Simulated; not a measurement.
# In3GaN4: Zn on a In site

Aim: put Zn on a In site into a supercell of In3GaN4 (P3m1 host), relax it, and see where its spin, its levels and any extra charge sit.

Program: an electronic-structure code. Level of theory: DFT PBE, scalar-relativistic, plane waves, PAW. These are calculated values, not measurements.

### 1 Starting point

It takes space group P3m1 (No. 156, trigonal). The conventional cell has a = 3.493 Å, b = 3.493 Å, c = 11.355 Å, α = 90.00°, β = 90.00°, γ = 120.00°. In (site symmetry 3m) is surrounded by 4 N at 2.15 to 2.17 Å. In (site symmetry 3m) is surrounded by 4 N at 2.15 to 2.18 Å. In (site symmetry 3m) is surrounded by 4 N at 2.16 to 2.20 Å. Around Ga (site symmetry 3m) lie 4 N at 1.95 to 2.09 Å. Around N (site symmetry 3m) lie 1 Ga at 1.95 Å and 3 In at 2.15 Å. N (site symmetry 3m) is surrounded by 4 In at 2.16 to 2.17 Å. Around N (site symmetry 3m) lie 3 Ga at 2.09 Å and 1 In at 2.20 Å. N (site symmetry 3m) has 4 In at 2.15 to 2.18 Å in its first shell of neighbours.

Coordinates:

```xyz
32
Lattice="6.9858 0.0000 0.0000 -3.4929 6.0498 0.0000 0.0000 0.0000 11.3549" Properties=species:S:1:pos:R:3 pbc="T T T"
In    0.0000    0.0000    8.5111
In   -1.7464    3.0249    8.5111
In    3.4929    0.0000    8.5111
In    1.7464    3.0249    8.5111
In    0.0000    2.0166    0.0958
In   -1.7464    5.0415    0.0958
In    3.4929    2.0166    0.0958
In    1.7464    5.0415    0.0958
In    0.0000    2.0166    5.5698
In   -1.7464    5.0415    5.5698
In    3.4929    2.0166    5.5698
In    1.7464    5.0415    5.5698
Ga    0.0000    0.0000    2.8017
Ga   -1.7464    3.0249    2.8017
Ga    3.4929    0.0000    2.8017
Ga    1.7464    3.0249    2.8017
N     0.0000    0.0000    0.8484
N    -1.7464    3.0249    0.8484
N     3.4929    0.0000    0.8484
N     1.7464    3.0249    0.8484
N     0.0000    0.0000    6.3371
N    -1.7464    3.0249    6.3371
N     3.4929    0.0000    6.3371
N     1.7464    3.0249    6.3371
N     0.0000    2.0166    3.3657
N    -1.7464    5.0415    3.3657
N     3.4929    2.0166    3.3657
N     1.7464    5.0415    3.3657
N     0.0000    2.0166    9.2691
N    -1.7464    5.0415    9.2691
N     3.4929    2.0166    9.2691
N     1.7464    5.0415    9.2691
```

The runs take a perfect supercell of 32 atoms; the defect goes to fractional position (0.000, 0.000, 0.750).

### 2 The perfect supercell

File input.yaml:

```yaml
crystal:
  lattice:
    - [6.98576, 0.0, 0.0]
    - [-3.49288, 6.049846, 0.0]
    - [0.0, 0.0, 11.354861]
  atoms:
    - { symbol: In, position: [0.0, 0.0, 0.749555] }
    - { symbol: In, position: [0.0, 0.5, 0.749555] }
    - { symbol: In, position: [0.5, 0.0, 0.749555] }
    - { symbol: In, position: [0.5, 0.5, 0.749555] }
    - { symbol: In, position: [0.166667, 0.333333, 0.00844] }
    - { symbol: In, position: [0.166667, 0.833333, 0.00844] }
    - { symbol: In, position: [0.666667, 0.333333, 0.00844] }
    - { symbol: In, position: [0.666667, 0.833333, 0.00844] }
    - { symbol: In, position: [0.166667, 0.333333, 0.490524] }
    - { symbol: In, position: [0.166667, 0.833333, 0.490524] }
    - { symbol: In, position: [0.666667, 0.333333, 0.490524] }
    - { symbol: In, position: [0.666667, 0.833333, 0.490524] }
    - { symbol: Ga, position: [0.0, 0.0, 0.246741] }
    - { symbol: Ga, position: [0.0, 0.5, 0.246741] }
    - { symbol: Ga, position: [0.5, 0.0, 0.246741] }
    - { symbol: Ga, position: [0.5, 0.5, 0.246741] }
    - { symbol: "N", position: [0.0, 0.0, 0.074718] }
    - { symbol: "N", position: [0.0, 0.5, 0.074718] }
    - { symbol: "N", position: [0.5, 0.0, 0.074718] }
    - { symbol: "N", position: [0.5, 0.5, 0.074718] }
    - { symbol: "N", position: [0.0, 0.0, 0.5581] }
    - { symbol: "N", position: [0.0, 0.5, 0.5581] }
    - { symbol: "N", position: [0.5, 0.0, 0.5581] }
    - { symbol: "N", position: [0.5, 0.5, 0.5581] }
    - { symbol: "N", position: [0.166667, 0.333333, 0.296412] }
    - { symbol: "N", position: [0.166667, 0.833333, 0.296412] }
    - { symbol: "N", position: [0.666667, 0.333333, 0.296412] }
    - { symbol: "N", position: [0.666667, 0.833333, 0.296412] }
    - { symbol: "N", position: [0.166667, 0.333333, 0.816308] }
    - { symbol: "N", position: [0.166667, 0.833333, 0.816308] }
    - { symbol: "N", position: [0.666667, 0.333333, 0.816308] }
    - { symbol: "N", position: [0.666667, 0.833333, 0.816308] }
basis:
  ecutwfc: 420
  fft_grid_basis: typed
kpoints:
  mp_grid: { grid: [3, 3, 1] }
hamiltonian:
  xc: pbe
  pseudopotentials: { kind: paw }
scf:
  occupations: { method: gaussian, width: 0.05 }
output:
  forces: true
  stress: false
  eigenvalues: true
  bader: false
  write_density: true
  volumetric_format: npy
```

On the command line:

```
$ dft run input.yaml --threads 4 --pin off --max-ram 10240MiB --backend cpu --events-out ev --progress --plain --runs-dir out
```

Output (excerpt; [...] marks lines left out):

```text
Warning: the atoms were moved onto the symmetric positions of the space group found under crystal.symmetry.tolerance 1.0e-5 (fractional; no operation is sought that the atoms, as they stand in a round, miss by more than twice it, and no atom is moved by as much as it), and the run uses [...]
Warning: RAYON_NUM_THREADS=4 ignored (pool sized by the plan → 4); use --threads N
[...]
Pseudopotentials: kind: paw
Pseudopotential: In, paw, valence charge 13, recommended cutoff 420 eV (normal), In.paw
Pseudopotential: Ga, paw, valence charge 13, recommended cutoff 420 eV (normal), Ga.paw
Pseudopotential: N, paw, valence charge 5, recommended cutoff 420 eV (normal), N.paw
Functional definition: PBE
[...]
Crystal: 32 atoms, lattice volume = 479.888 Å³
[...]
SCF iter   1: F=—  HF=-88449.330242 eV  |F-HF|=—  |Δ(HF+E_count)|=         —  Δρ=3.18e-3  dr2=1.04e-1  ethr=1.77e-3  ⟨swp⟩=6.0  Hψ=1927  notcnv=0
[...]
SCF iter   8: F=-88449.317495 eV  HF=-88449.317495 eV  |F-HF|=1.23e-8  |Δ(HF+E_count)|=   3.74e-8  Δρ=2.24e-6  dr2=3.01e-8  ethr=3.47e-11  ⟨swp⟩=10.0  Hψ=1860  notcnv=0
[...]
SCF converged after 8 iterations
Free energy (F): -88449.317495 eV
[...]
E sigma→0 (E₀):  -88449.314333 eV
Entropy (-TS):   -0.006323 eV (-0.198 meV/atom)
Fermi energy:    9.077525 eV
[...]
--- Forces (eV/Å), atoms counted from 1 ---
  atom   1  In     0.00000000     0.00000000    -0.03043523
  atom   2  In     0.00000000     0.00000000    -0.03043523
  atom   3  In    -0.00000000     0.00000000    -0.03043523
  atom   4  In    -0.00000000     0.00000000    -0.03043523
  atom   5  In     0.00000000    -0.00000000     0.02681770
  atom   6  In     0.00000000    -0.00000000     0.02681770
  atom   7  In     0.00000000    -0.00000000     0.02681770
  atom   8  In     0.00000000    -0.00000000     0.02681770
[...]
--- Band table (eV) ---
[...]
```

It took 7.8 s on 4 threads of Arm Neoverse V1, shared host; peak memory 1.4 GiB.

[end of part 1 of 4]
